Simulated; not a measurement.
# BGeH₇Si: a spread of methods and bases

Aim: run BGeH₇Si under a spread of inputs, and see what each costs and gives.

The runs use an electronic-structure code, Gaussian basis; the settings change from run to run.

## Step 1: The geometry

The structure was relaxed beforehand with PBE0-D4 in a triple-zeta def2 set.

SMILES `B[SiH2][GeH3]`, 10 atoms, charge 0, spin multiplicity 1.

Atoms are counted from 1 here; the program's logs count them from 0.

Bond lengths: B1–Si2 1.985 Å, B1–H4 1.195 Å, B1–H5 1.196 Å, Si2–Ge3 2.400 Å, Si2–H6 1.488 Å, Si2–H7 1.488 Å, Ge3–H8 1.538 Å, Ge3–H9 1.538 Å, Ge3–H10 1.538 Å. Angles: Si2–B1–H4 120.8°, Si2–B1–H5 120.9°, H4–B1–H5 118.0°, B1–Si2–Ge3 101.7°, B1–Si2–H6 115.5°, B1–Si2–H7 115.4°, Ge3–Si2–H6 107.0°, Ge3–Si2–H7 107.0°, H6–Si2–H7 109.2°, Si2–Ge3–H8 110.8°, Si2–Ge3–H9 110.8°, Si2–Ge3–H10 109.7°, H8–Ge3–H9 108.4°, H8–Ge3–H10 108.5°, H9–Ge3–H10 108.5°.

As a file:

```xyz
10
BGeH7Si
B    -1.5999    0.4574   -0.9088
Si    0.3130    0.8453   -0.5481
Ge    0.8838   -0.9042    0.9926
H    -1.9178   -0.3098   -1.7688
H    -2.4581    0.8934   -0.1998
H     0.5856    2.1369    0.1396
H     1.2244    0.7105   -1.7172
H     0.6619   -2.2867    0.3570
H     0.0258   -0.8121    2.2654
H     2.3645   -0.7820    1.3914
```

## Step 2: RPA/x2c-TZVPPall

This run has correlated electrons set to outside_noble_gas, the search for lower states set to full.

Input file in.yaml:

```yaml
crystal:
  periodic: [false, false, false]
  atoms:
    - {symbol: B, position_ang: [-1.599866, 0.457363, -0.908754]}
    - {symbol: Si, position_ang: [0.312981, 0.845258, -0.548144]}
    - {symbol: Ge, position_ang: [0.883796, -0.904156, 0.992565]}
    - {symbol: H, position_ang: [-1.917781, -0.309778, -1.768774]}
    - {symbol: H, position_ang: [-2.458095, 0.893410, -0.199844]}
    - {symbol: H, position_ang: [0.585568, 2.136909, 0.139550]}
    - {symbol: H, position_ang: [1.224395, 0.710513, -1.717228]}
    - {symbol: H, position_ang: [0.661909, -2.286705, 0.356962]}
    - {symbol: H, position_ang: [0.025830, -0.812070, 2.265356]}
    - {symbol: H, position_ang: [2.364462, -0.782046, 1.391412]}
basis:
  gaussian: {orbitals: x2c-TZVPPall}
hamiltonian: {xc: {name: HF}}
correlation: {method: rpa, electrons: outside_noble_gas}
scf: {lower_state_search: full}
```

Run with:

```bash
$ dft run in.yaml --threads 2 --pin off --events-out ev --progress --plain --max-ram 4352MiB
```

The log of the run:

```text
Functional definition: HF
  name "HF"
  cite "Fock, Z. Phys. 61, 126 (1930) doi:10.1007/BF01340294"
  parent pbe
  exchange = exact_x
  correlation = 0
1278 factors; integrals over basis functions are off by at most 7.8e-4 eV
mean field evaluation 1: about -65723.9862 eV, gradient 1.7e1 eV
mean field evaluation 2: about -65724.0881 eV, gradient 1.7e1 eV
mean field evaluation 4: about -65725.7270 eV, gradient 3.7e0 eV
mean field evaluation 8: about -65725.7549 eV, gradient 2.3e-1 eV
mean field evaluation 16: about -65725.7555 eV, gradient 1.5e-6 eV
mean field -65725.75549586 eV, -2415.3769639557 hartree, gradient 1.5e-6 eV, S^2 0.000000; 0 other end points of the search recorded, 0 dependent functions left out
20 core orbitals not correlated: weight in the atoms' cores, before any rotation towards them, 0.999 or more for the frozen orbitals, at most 0.000 for the correlated occupied ones
reference -65725.75549586 eV, -2415.3769639557 hartree; 9, 9 occupied and 190, 190 virtual orbitals, 1278 factors
Total energy: -65739.34262258 eV, -2415.8762816529 hartree
Relativity: scalar
```

Run time: 5 s. Hardware: 2 threads of Arm Neoverse V1, shared host; peak memory 0.47 GiB.

## Step 3: SVWN5/def2-SVPD

This run has multiplicity 3, coordinates scaled by 0.96.

Input file in.yaml:

```yaml
crystal:
  periodic: [false, false, false]
  atoms:
    - {symbol: B, position_ang: [-1.535871, 0.439069, -0.872404]}
    - {symbol: Si, position_ang: [0.300462, 0.811448, -0.526219]}
    - {symbol: Ge, position_ang: [0.848444, -0.867990, 0.952862]}
    - {symbol: H, position_ang: [-1.841069, -0.297386, -1.698023]}
    - {symbol: H, position_ang: [-2.359771, 0.857674, -0.191850]}
    - {symbol: H, position_ang: [0.562145, 2.051433, 0.133968]}
    - {symbol: H, position_ang: [1.175420, 0.682092, -1.648539]}
    - {symbol: H, position_ang: [0.635432, -2.195236, 0.342683]}
    - {symbol: H, position_ang: [0.024797, -0.779587, 2.174742]}
    - {symbol: H, position_ang: [2.269884, -0.750764, 1.335755]}
basis:
  gaussian: {orbitals: def2-SVPD}
magnetization: {spin_polarized: true, initial_magnetization: 2}
hamiltonian: {xc: {name: SVWN5}}
output: {forces: true}
```

Same command.

The log of the run:

```text
Functional definition: SVWN5
  name "SVWN5"
  cite "Dirac, Proc. Camb. Phil. Soc. 26, 376 (1930) doi:10.1017/S0305004100016108"
  cite "Slater, Phys. Rev. 81, 385 (1951) doi:10.1103/PhysRev.81.385"
  cite "Vosko, Wilk & Nusair, Can. J. Phys. 58, 1200 (1980) doi:10.1139/p80-159"
  exchange = slater_x
  correlation = vwn5_c
1244 factors; their error is unknown
mean field evaluation 1: about -65037.1941 eV, gradient 3.2e1 eV
mean field evaluation 2: about -65005.8864 eV, gradient 6.1e1 eV
mean field evaluation 4: about -65043.3723 eV, gradient 9.7e0 eV
mean field evaluation 8: about -65044.3204 eV, gradient 4.7e-2 eV
mean field evaluation 16: about -65044.2957 eV, gradient 3.8e-5 eV
mean field -65044.29568407 eV, -2390.3337777823 hartree, gradient 3.8e-5 eV, S^2 2.003448; 3 other end points of the search recorded, 0 dependent functions left out
the calculation of the forces begins
reference -65044.29573715 eV, -2390.3337797330 hartree; 30, 28 occupied and 108, 110 virtual orbitals, 1244 factors
Total energy: -65044.29573715 eV, -2390.3337797330 hartree
Atom 0 at    -1.535871     0.439069    -0.872404 Å, force    -1.175341    -0.478529    -0.033292 eV/Å
Atom 1 at     0.300462     0.811448    -0.526219 Å, force     0.305551    -0.198937     0.256570 eV/Å
Atom 2 at     0.848444    -0.867990     0.952862 Å, force    -0.568578    -0.235652    -0.013192 eV/Å
Atom 3 at    -1.841069    -0.297386    -1.698023 Å, force     0.451891    -1.234362    -1.762428 eV/Å
Atom 4 at    -2.359771     0.857674    -0.191850 Å, force    -0.704066     1.340041     1.593058 eV/Å
Atom 5 at     0.562145     2.051433     0.133968 Å, force     0.186323     1.462041     0.626226 eV/Å
Atom 6 at     1.175420     0.682092    -1.648539 Å, force     0.864987    -0.053554    -1.346637 eV/Å
Atom 7 at     0.635432    -2.195236     0.342683 Å, force    -0.192516    -1.013964    -0.578058 eV/Å
Atom 8 at     0.024797    -0.779587     2.174742 Å, force    -0.702012     0.160221     0.941482 eV/Å
Atom 9 at     2.269884    -0.750764     1.335755 Å, force     1.533761     0.252696     0.316271 eV/Å
Dipole moment:     0.423225    -0.053776     0.186777 e Å
```

Wall time 3.4 s (2 threads of Arm Neoverse V1, shared host).

Largest force 2.199 eV/Å, dipole 2.24 D, ⟨S²⟩ 2.003.

## Step 4: revPBE0/ANO-RCC-VTZP


Input file in.yaml:

```yaml
crystal:
  periodic: [false, false, false]
  atoms:
    - {symbol: B, position_ang: [-1.615405, 0.435211, -0.706319]}
    - {symbol: Si, position_ang: [0.318059, 0.877837, -1.076769]}
    - {symbol: Ge, position_ang: [0.933385, -0.911122, 1.183581]}
    - {symbol: H, position_ang: [-2.375263, -0.287029, -1.764661]}
    - {symbol: H, position_ang: [-2.698278, 0.764600, -0.305594]}
    - {symbol: H, position_ang: [0.534789, 2.189332, 0.091199]}
    - {symbol: H, position_ang: [1.223182, 0.702453, -1.852278]}
    - {symbol: H, position_ang: [0.365999, -2.108907, 0.352089]}
    - {symbol: H, position_ang: [-0.338394, -1.034660, 2.125525]}
    - {symbol: H, position_ang: [2.342529, -0.528718, 1.343769]}
basis:
  gaussian: {orbitals: ANO-RCC-VTZP, final_grid: {core_spheres: 5, valence_spheres: 4, degree: 11}}
hamiltonian: {xc: {name: revPBE0}, dispersion: d4}
```

Same command.

The log of the run:

```text
Functional definition: revPBE0
  name "revPBE0"
  cite "Zhang & Yang, Phys. Rev. Lett. 80, 890 (1998) doi:10.1103/PhysRevLett.80.890"
  cite "Adamo & Barone, J. Chem. Phys. 110, 6158 (1999) doi:10.1063/1.478522"
  cite "Perdew, Burke & Ernzerhof, Phys. Rev. Lett. 77, 3865 (1996) doi:10.1103/PhysRevLett.77.3865"
  parameter a = 0.25
  parameter kappa = 1.245
  parameter beta = 0.06672455060314922
  exchange = (1 - a)*pbe_x(kappa = kappa, mu = beta*pi^2/3) + a*exact_x
  correlation = pbe_c(beta = beta)
1576 factors; their error is unknown
mean field evaluation 1: about -65783.9238 eV, gradient 2.4e1 eV
mean field evaluation 2: about -65783.1949 eV, gradient 3.1e1 eV
mean field evaluation 4: about -65785.6302 eV, gradient 2.1e0 eV
mean field evaluation 8: about -65785.9198 eV, gradient 9.0e-2 eV
mean field evaluation 16: about -65785.9198 eV, gradient 3.0e-5 eV
mean field -65785.91980140 eV, -2417.5879614034 hartree, gradient 3.4e-5 eV, S^2 0.000000; 0 other end points of the search recorded, 0 dependent functions left out
reference -65785.91987601 eV, -2417.5879641455 hartree; 29, 29 occupied and 176, 176 virtual orbitals, 1576 factors
Total energy: -65786.45014611 eV, -2417.6074512121 hartree
Relativity: scalar
```

Wall time 5.5 s (2 threads of Arm Neoverse V1, shared host); peak memory 0.48 GiB.

## Step 5: B2GP-PLYP/def2-TZVPD

This run has unrestricted orbitals.

Input file in.yaml:

```yaml
crystal:
  periodic: [false, false, false]
  atoms:
    - {symbol: B, position_ang: [-1.599866, 0.457363, -0.908754]}
    - {symbol: Si, position_ang: [0.312981, 0.845258, -0.548144]}
    - {symbol: Ge, position_ang: [0.883796, -0.904156, 0.992565]}
    - {symbol: H, position_ang: [-1.917781, -0.309778, -1.768774]}
    - {symbol: H, position_ang: [-2.458095, 0.893410, -0.199844]}
    - {symbol: H, position_ang: [0.585568, 2.136909, 0.139550]}
    - {symbol: H, position_ang: [1.224395, 0.710513, -1.717228]}
    - {symbol: H, position_ang: [0.661909, -2.286705, 0.356962]}
    - {symbol: H, position_ang: [0.025830, -0.812070, 2.265356]}
    - {symbol: H, position_ang: [2.364462, -0.782046, 1.391412]}
basis:
  gaussian: {orbitals: def2-TZVPD}
magnetization: {spin_polarized: true, initial_magnetization: 0}
hamiltonian: {xc: {name: B2GP-PLYP}}
```

Same command.

The log of the run:

```text
Functional definition: B2GP-PLYP
  name "B2GP-PLYP"
  cite "Karton, Tarnopolsky, Lamère, Schatz & Martin, J. Phys. Chem. A 112, 12868 (2008) doi:10.1021/jp801805p"
  cite "Becke, Phys. Rev. A 38, 3098 (1988) doi:10.1103/PhysRevA.38.3098"
  cite "Lee, Yang & Parr, Phys. Rev. B 37, 785 (1988) doi:10.1103/PhysRevB.37.785"
  parameter a = 0.65
  parameter c = 0.36
  exchange = (1 - a)*b88_x + a*exact_x
  correlation = (1 - c)*lyp_c + c*(mp2_os + mp2_ss)
1374 factors; integrals over basis functions are off by at most 1.1e-3 eV
mean field evaluation 1: about -65159.5887 eV, gradient 1.1e1 eV
mean field evaluation 2: about -65159.6063 eV, gradient 1.1e1 eV
mean field evaluation 4: about -65160.4929 eV, gradient 1.9e0 eV
mean field evaluation 8: about -65160.5072 eV, gradient 8.8e-2 eV
mean field evaluation 16: about -65160.5073 eV, gradient 2.4e-4 eV
mean field -65160.50733738 eV, -2394.6044772705 hartree, gradient 4.4e-6 eV, S^2 0.000000; 0 other end points of the search recorded, 0 dependent functions left out
15 core orbitals not correlated: weight in the atoms' cores, before any rotation towards them, 1.000 or more for the frozen orbitals, at most 0.000 for the correlated occupied ones
reference -65160.50748113 eV, -2394.6044825534 hartree; 14, 14 occupied and 168, 168 virtual orbitals, 1374 factors
second order -15.13965075 eV of doubles, -0.00000000 eV of singles
Total energy: -65165.95775540 eV, -2394.8047764385 hartree
```

Wall time 12 s (2 threads of Arm Neoverse V1, shared host); peak memory 0.65 GiB.

⟨S²⟩ 0.000.

## Step 6: B3LYP5/ANO-RCC-VTZP

Set apart from the defaults: a grid of angular degree 47.

Edit in.yaml of step 5 so:

```diff
@@ -14,4 +14,4 @@
 basis:
-  gaussian: {orbitals: def2-TZVPD}
-magnetization: {spin_polarized: true, initial_magnetization: 0}
-hamiltonian: {xc: {name: B2GP-PLYP}}
+  gaussian: {orbitals: ANO-RCC-VTZP, final_grid: {core_spheres: 20, valence_spheres: 16, degree: 47}}
+hamiltonian: {xc: {name: B3LYP5}}
+output: {forces: true}
```

Launched as before.

The log of the run:

```text
Functional definition: B3LYP5
  name "B3LYP5"
  cite "Stephens, Devlin, Chabalowski & Frisch, J. Phys. Chem. 98, 11623 (1994) doi:10.1021/j100096a001"
  cite "Becke, Phys. Rev. A 38, 3098 (1988) doi:10.1103/PhysRevA.38.3098"
  cite "Lee, Yang & Parr, Phys. Rev. B 37, 785 (1988) doi:10.1103/PhysRevB.37.785"
  cite "Vosko, Wilk & Nusair, Can. J. Phys. 58, 1200 (1980) doi:10.1139/p80-159"
  parameter a0 = 0.2
  parameter ax = 0.72
  parameter ac = 0.81
  exchange = (1 - a0 - ax)*slater_x + ax*b88_x + a0*exact_x
  correlation = (1 - ac)*vwn5_c + ac*lyp_c
1573 factors; their error is unknown
mean field evaluation 1: about -65790.7154 eV, gradient 2.4e1 eV
mean field evaluation 2: about -65791.2983 eV, gradient 2.3e1 eV
mean field evaluation 4: about -65792.2160 eV, gradient 1.4e0 eV
mean field evaluation 8: about -65792.4451 eV, gradient 4.2e-2 eV
mean field -65792.44510618 eV, -2417.8277619312 hartree, gradient 1.1e-5 eV, S^2 0.000000; 0 other end points of the search recorded, 0 dependent functions left out
the calculation of the forces begins
reference -65792.44545199 eV, -2417.8277746396 hartree; 29, 29 occupied and 176, 176 virtual orbitals, 1573 factors
Total energy: -65792.44545199 eV, -2417.8277746396 hartree
Relativity: scalar
Atom 0 at    -1.599866     0.457363    -0.908754 Å, force    -0.191873    -0.019251    -0.051043 eV/Å
Atom 1 at     0.312981     0.845258    -0.548144 Å, force     0.068020     0.111840    -0.062729 eV/Å
Atom 2 at     0.883796    -0.904156     0.992565 Å, force     0.066434    -0.119115     0.114645 eV/Å
Atom 3 at    -1.917781    -0.309778    -1.768774 Å, force     0.021266     0.083614     0.092773 eV/Å
Atom 4 at    -2.458095     0.893410    -0.199844 Å, force     0.082222    -0.050759    -0.082546 eV/Å
Atom 5 at     0.585568     2.136909     0.139550 Å, force    -0.004744    -0.053737    -0.041895 eV/Å
Atom 6 at     1.224395     0.710513    -1.717228 Å, force    -0.037841     0.019533     0.053398 eV/Å
Atom 7 at     0.661909    -2.286705     0.356962 Å, force     0.025618     0.085347     0.066458 eV/Å
Atom 8 at     0.025830    -0.812070     2.265356 Å, force     0.073587    -0.027148    -0.078534 eV/Å
Atom 9 at     2.364462    -0.782046     1.391412 Å, force    -0.102688    -0.030324    -0.010527 eV/Å
Dipole moment:    -0.015580     0.039050    -0.035329 e Å
```

Run time: 20 s. Hardware: 2 threads of Arm Neoverse V1, shared host; peak memory 0.74 GiB.

Largest force 0.199 eV/Å, dipole 0.26 D.

## Step 7: rPW86-PBE/aug-cc-pVTZ

This run has a point charge of -1.00 e beside it, D3(BJ) dispersion.

Edit in.yaml of step 6 so:

```diff
@@ -14,4 +14,4 @@
 basis:
-  gaussian: {orbitals: ANO-RCC-VTZP, final_grid: {core_spheres: 20, valence_spheres: 16, degree: 47}}
-hamiltonian: {xc: {name: B3LYP5}}
+  gaussian: {orbitals: aug-cc-pVTZ, point_charges: [{charge: -1.00, position_ang: [6.171, -0.077, 0.796]}]}
+hamiltonian: {xc: {name: rPW86-PBE}, dispersion: d3bj}
 output: {forces: true}
```

The command is unchanged.

The log of the run:

```text
Functional definition: rPW86-PBE
  name "rPW86-PBE"
  cite "Murray, Lee & Langreth, J. Chem. Theory Comput. 5, 2754 (2009) doi:10.1021/ct900365q"
  cite "Perdew, Burke & Ernzerhof, Phys. Rev. Lett. 77, 3865 (1996) doi:10.1103/PhysRevLett.77.3865"
  parent pbe
  exchange = rpw86_x
  correlation = pbe_c
1452 factors; their error is unknown
mean field evaluation 1: about -65214.7480 eV, gradient 4.0e1 eV
mean field evaluation 2: about -65212.2096 eV, gradient 4.7e1 eV
mean field evaluation 4: about -65219.3657 eV, gradient 3.4e0 eV
mean field evaluation 8: about -65219.4173 eV, gradient 5.2e-2 eV
mean field evaluation 16: about -65219.3871 eV, gradient 1.5e-4 eV
mean field -65219.38706086 eV, -2396.7682671985 hartree, gradient 6.3e-6 eV, S^2 0.000000; 0 other end points of the search recorded, 0 dependent functions left out
the calculation of the forces begins
reference -65219.38724808 eV, -2396.7682740787 hartree; 29, 29 occupied and 287, 287 virtual orbitals, 1452 factors
Total energy: -65219.58686776 eV, -2396.7756099664 hartree
Atom 0 at    -1.599866     0.457363    -0.908754 Å, force     0.097378     0.032851     0.020630 eV/Å
Atom 1 at     0.312981     0.845258    -0.548144 Å, force    -0.127111     0.160455    -0.222536 eV/Å
Atom 2 at     0.883796    -0.904156     0.992565 Å, force     0.352037    -0.119371     0.149383 eV/Å
Atom 3 at    -1.917781    -0.309778    -1.768774 Å, force    -0.032138    -0.016799     0.009471 eV/Å
Atom 4 at    -2.458095     0.893410    -0.199844 Å, force    -0.038468    -0.020609     0.000741 eV/Å
Atom 5 at     0.585568     2.136909     0.139550 Å, force    -0.001286     0.090140     0.065838 eV/Å
Atom 6 at     1.224395     0.710513    -1.717228 Å, force     0.043531    -0.020881    -0.065238 eV/Å
Atom 7 at     0.661909    -2.286705     0.356962 Å, force    -0.108437    -0.144434    -0.070080 eV/Å
Atom 8 at     0.025830    -0.812070     2.265356 Å, force    -0.186628    -0.003487     0.128915 eV/Å
Atom 9 at     2.364462    -0.782046     1.391412 Å, force     0.070821     0.051101    -0.021659 eV/Å
Dipole moment:     0.382471    -0.001828     0.065552 e Å
```

It took 22 s on 2 threads of Arm Neoverse V1, shared host; peak memory 0.55 GiB.

Largest force 0.401 eV/Å, dipole 1.86 D.

## Step 8: SPW92/x2c-TZVPPall

Options: charge -1, multiplicity 2, restricted open-shell orbitals.

Edit in.yaml of step 7 so:

```diff
@@ -14,4 +14,6 @@
 basis:
-  gaussian: {orbitals: aug-cc-pVTZ, point_charges: [{charge: -1.00, position_ang: [6.171, -0.077, 0.796]}]}
-hamiltonian: {xc: {name: rPW86-PBE}, dispersion: d3bj}
+  gaussian: {orbitals: x2c-TZVPPall}
+total_charge: -1
+magnetization: {spin_polarized: false, initial_magnetization: 1}
+hamiltonian: {xc: {name: SPW92}}
 output: {forces: true}
```

The command is unchanged.

The log of the run:

```text
Functional definition: SPW92
  name "SPW92"
  cite "Dirac, Proc. Camb. Phil. Soc. 26, 376 (1930) doi:10.1017/S0305004100016108"
  cite "Slater, Phys. Rev. 81, 385 (1951) doi:10.1103/PhysRev.81.385"
  cite "Perdew & Wang, Phys. Rev. B 45, 13244 (1992) doi:10.1103/PhysRevB.45.13244"
  exchange = slater_x
  correlation = pw_c
1265 factors; their error is unknown
mean field evaluation 1: about -65659.8231 eV, gradient 4.8e1 eV
mean field evaluation 2: about -65643.7434 eV, gradient 8.1e1 eV
mean field evaluation 4: about -65665.2440 eV, gradient 4.6e0 eV
mean field evaluation 8: about -65665.3247 eV, gradient 1.5e-1 eV
mean field evaluation 16: about -65665.3064 eV, gradient 3.4e-4 eV
mean field evaluation 32: about -65649.1615 eV, gradient 3.8e1 eV
mean field -65665.30635677 eV, -2413.1554990679 hartree, gradient 3.1e-5 eV, S^2 0.750000; 1 other end points of the search recorded, 0 dependent functions left out
the calculation of the forces begins
reference -65665.30640202 eV, -2413.1555007310 hartree; 30, 29 occupied and 189, 190 virtual orbitals, 1265 factors
Total energy: -65665.30640202 eV, -2413.1555007310 hartree
Relativity: scalar
Atom 0 at    -1.599866     0.457363    -0.908754 Å, force     0.778517     0.361929    -0.008048 eV/Å
Atom 1 at     0.312981     0.845258    -0.548144 Å, force    -1.856111    -0.781017    -0.038498 eV/Å
Atom 2 at     0.883796    -0.904156     0.992565 Å, force     0.029450     0.801719    -0.607724 eV/Å
Atom 3 at    -1.917781    -0.309778    -1.768774 Å, force    -0.024271    -0.286381    -0.339884 eV/Å
Atom 4 at    -2.458095     0.893410    -0.199844 Å, force    -0.246344     0.209668     0.305012 eV/Å
Atom 5 at     0.585568     2.136909     0.139550 Å, force     0.342437     0.244800     0.214978 eV/Å
Atom 6 at     1.224395     0.710513    -1.717228 Å, force     0.457135    -0.011631    -0.119019 eV/Å
Atom 7 at     0.661909    -2.286705     0.356962 Å, force     0.018009    -0.097992     0.080160 eV/Å
Atom 8 at     0.025830    -0.812070     2.265356 Å, force     0.016381    -0.098657     0.085449 eV/Å
Atom 9 at     2.364462    -0.782046     1.391412 Å, force     0.484797    -0.342438     0.427572 eV/Å
Dipole moment:     1.006636    -0.453650     0.695130 e Å
```

It took 6 s on 2 threads of Arm Neoverse V1, shared host; peak memory 0.41 GiB.

Largest force 2.014 eV/Å.

[end of part 1 of 2]
